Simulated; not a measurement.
# In in [Kr] 4d10 5s2 5p1: an all-electron calculation

Aim: the levels, the sizes of the orbitals and the parts of the energy of neutral indium.

Program: a radial shooting solver on a logarithmic mesh, Libxc functionals. Level of theory: scalar-relativistic Kohn-Sham, PBE, spin-polarised, spherical densities, finite nucleus; open shells are filled with parallel spins first. These are calculated values, not measurements, unless marked.

**Experimental background.**

From NIST: ionisation energy of In 5.78636 eV.

How close the calculation comes is told below.

### Step 1. What is computed

* element: indium (Z = 49)
* charge: 0
* electrons: 49
* configuration: [Kr] 4d10 5s2 5p1
* nuclear rms radius: 4.6156 fm

The outer shells:

In
```
[Kr] core
4d [↑↓][↑↓][↑↓][↑↓][↑↓]
5s [↑↓]
5p [↑ ][  ][  ]
```

In the logs a row gives level, spin channel, occupation and eigenvalue; Etot, Ekin, Encl (electron-nucleus), Eh (Hartree) and Exc are energies, all in hartree; err is the last residual, it the number of iterations.

### Step 2. Self-consistent calculation

The run's settings:

```text
Z 49
configuration [Kr] 4d10 5s2 5p1 6s0 4f0 5d0 6p0
relativity scalar-relativistic
functional pbe,pbe
spin polarised
nucleus finite rms 4.6156 fm
c 137.035999084
```

Run with:

```
> python run_ks.py task.json out
```

The same process makes all the runs of this session.

The program printed:

```text
1s      1   1.0000       -1019.89314174
2s      1   1.0000        -152.70787454
2p      1   3.0000        -137.06706637
3s      1   1.0000         -28.97607810
3p      1   3.0000         -23.85341574
3d      1   5.0000         -15.89995507
4s      1   1.0000          -4.39536214
4p      1   3.0000          -2.86950958
4d      1   5.0000          -0.68369991
5s      1   1.0000          -0.31027817
5p      1   1.0000          -0.10210952
6s      1   0.0000          -0.01819627
4f      1   0.0000           0.00026388
5d      1   0.0000           0.00017568
6p      1   0.0000           0.00009830
1s      2   1.0000       -1019.89275244
2s      2   1.0000        -152.70787310
2p      2   3.0000        -137.06686482
3s      2   1.0000         -28.97580674
3p      2   3.0000         -23.85310341
3d      2   5.0000         -15.89970807
4s      2   1.0000          -4.39486008
4p      2   3.0000          -2.86889875
4d      2   5.0000          -0.68098267
5s      2   1.0000          -0.28910394
5p      2   0.0000          -0.07793060
6s      2   0.0000          -0.00107911
4f      2   0.0000           0.00026787
5d      2   0.0000           0.00018047
6p      2   0.0000           0.00010656
Etot -5881.499962180864
Ekin 6130.008092968932
Encl -14220.920343190919
Eh 2368.913642671752
Exc -159.50135463062946
err 4.162036310886935e-09
it 15
```

Wall time 0.25 s (1 thread of Intel Xeon Platinum 8375C at 2.90GHz, shared host); peak memory 0.25 GiB.

Residual by iteration: 2.5e+00, 1.7e+00, 2.7e-01, 3.0e-02, 7.3e-03, 6.9e-03, 4.0e-03, 8.9e-05, 9.7e-05, 6.3e-05, 2.0e-05, 2.4e-07, 8.2e-08, 4.2e-09, 4.2e-09.

### Step 3. Shells

Radial moments (bohr):

```
  level  occupation  energy (eV)      <r>  outermost maximum (interpolated)  90 % within  nodes
  1s up           1       -27753  0.02971                            0.0192       0.0534      0
1s down           1       -27753  0.02971                            0.0192       0.0534      0
  2s up           1      -4155.4   0.1285                             0.109        0.199      1
2s down           1      -4155.4   0.1285                             0.109        0.199      1
  2p up           3      -3729.8   0.1122                            0.0869        0.183      0
2p down           3      -3729.8   0.1122                            0.0869        0.183      0
  3s up           1      -788.48   0.3486                             0.316        0.513      2
3s down           1      -788.47   0.3486                             0.316        0.513      2
  3p up           3      -649.08   0.3471                             0.309        0.522      1
3p down           3      -649.08   0.3471                             0.309        0.522      1
  3d up           5      -432.66   0.3244                             0.258        0.512      0
3d down           5      -432.65   0.3243                             0.258        0.512      0
  4s up           1      -119.60   0.8481                             0.770         1.23      3
4s down           1      -119.59   0.8480                             0.770         1.23      3
  4p up           3      -78.083   0.9219                             0.816         1.36      2
4p down           3      -78.067   0.9217                             0.816         1.36      2
  4d up           5      -18.604    1.185                             0.931         1.87      1
4d down           5      -18.530    1.180                             0.931         1.86      1
  5s up           1       -8.443    2.619                              2.17         3.93      4
5s down           1       -7.867    2.599                              2.14         3.91      4
  5p up           1       -2.779    3.704                              2.87         5.79      3
5p down           0       -2.121    3.714                              2.84         5.82      3
```

The radial density on a logarithmic grid:

```
r (bohr)  4πr²ρ (e/bohr)
 0.00138           2.562
 0.00218           5.551
 0.00341           11.35
 0.00534           21.69
 0.00836           37.27
  0.0131           54.47
  0.0205           63.06
  0.0321           57.23
  0.0506           57.48
  0.0792           77.68
   0.124           69.93
   0.194           55.93
   0.304           63.35
   0.475           25.92
   0.744           21.54
    1.17           13.91
    1.84           3.817
    2.87           1.242
    4.50          0.3032
    7.04         0.03409
```

Electron localisation function: r (bohr), ELF and a bar.

```
  0.00103  1.00 ##############################
  0.00161  1.00 ##############################
  0.00252  1.00 ##############################
  0.00394  1.00 ##############################
  0.00622  1.00 ##############################
  0.00973  1.00 ##############################
   0.0152  0.98 #############################
   0.0238  0.85 #########################
   0.0373  0.38 ###########
   0.0584  0.45 #############
   0.0914  0.76 #######################
    0.144  0.42 #############
    0.226  0.53 ################
    0.353  0.74 ######################
    0.553  0.18 ######
    0.866  0.76 #######################
     1.35  0.51 ###############
     2.12  0.27 ########
     3.35  0.55 ################
     5.24  0.29 #########
     8.20  0.03 #
```

Slater integrals of the outer shells (eV):

```
integral  shells  value
      F0  5p, 5p  6.682
      F2  5p, 5p  3.427
      F0  5p, 5s  7.689
      G1  5p, 5s  4.617
      F0  5p, 4d  8.702
      F2  5p, 4d  1.939
      G1  5p, 4d  0.704
      G3  5p, 4d  0.575
      F0  5p, 4p  8.837
      F2  5p, 4p  1.420
```

X-ray form factor f at sin θ/λ (1/Å): 0.05: 47.99, 0.15: 42.62, 0.25: 36.74, 0.4: 29.24, 0.6: 22.57, 1: 16.02, 1.5: 10.50.

### Step 4. What came out

| quantity | value |
| --- | --- |
| total energy | -5881.49996 hartree |
| exchange-correlation share of it | 2.71 % |
| −T/E | 1.0423 |
| highest occupied level | 5p up, -2.779 eV |
| most extended occupied level | 5p up, <r> = 3.70 bohr |
| radius at density 0.001 e/bohr³ | 4.63 bohr |
| maxima of the radial density | 4 |
| ionisation energy, NIST | 5.786 (exp.) eV |

**Reading.** 5 principal shells are occupied and 4 maxima appear in the radial density; where shells overlap, one shows as a shoulder or not at all. −T/E is 1.042: with relativity the kinetic term as defined here no longer equals −E. The top level binds by 2.779 eV, 48 % of the NIST ionisation energy of 5.786 eV; the potential of a semilocal functional falls off too fast, so its top eigenvalue is too shallow. Open shells are spherical and high-spin; term and fine-structure splittings are not resolved. Spin-orbit splitting is averaged out at the scalar-relativistic level.
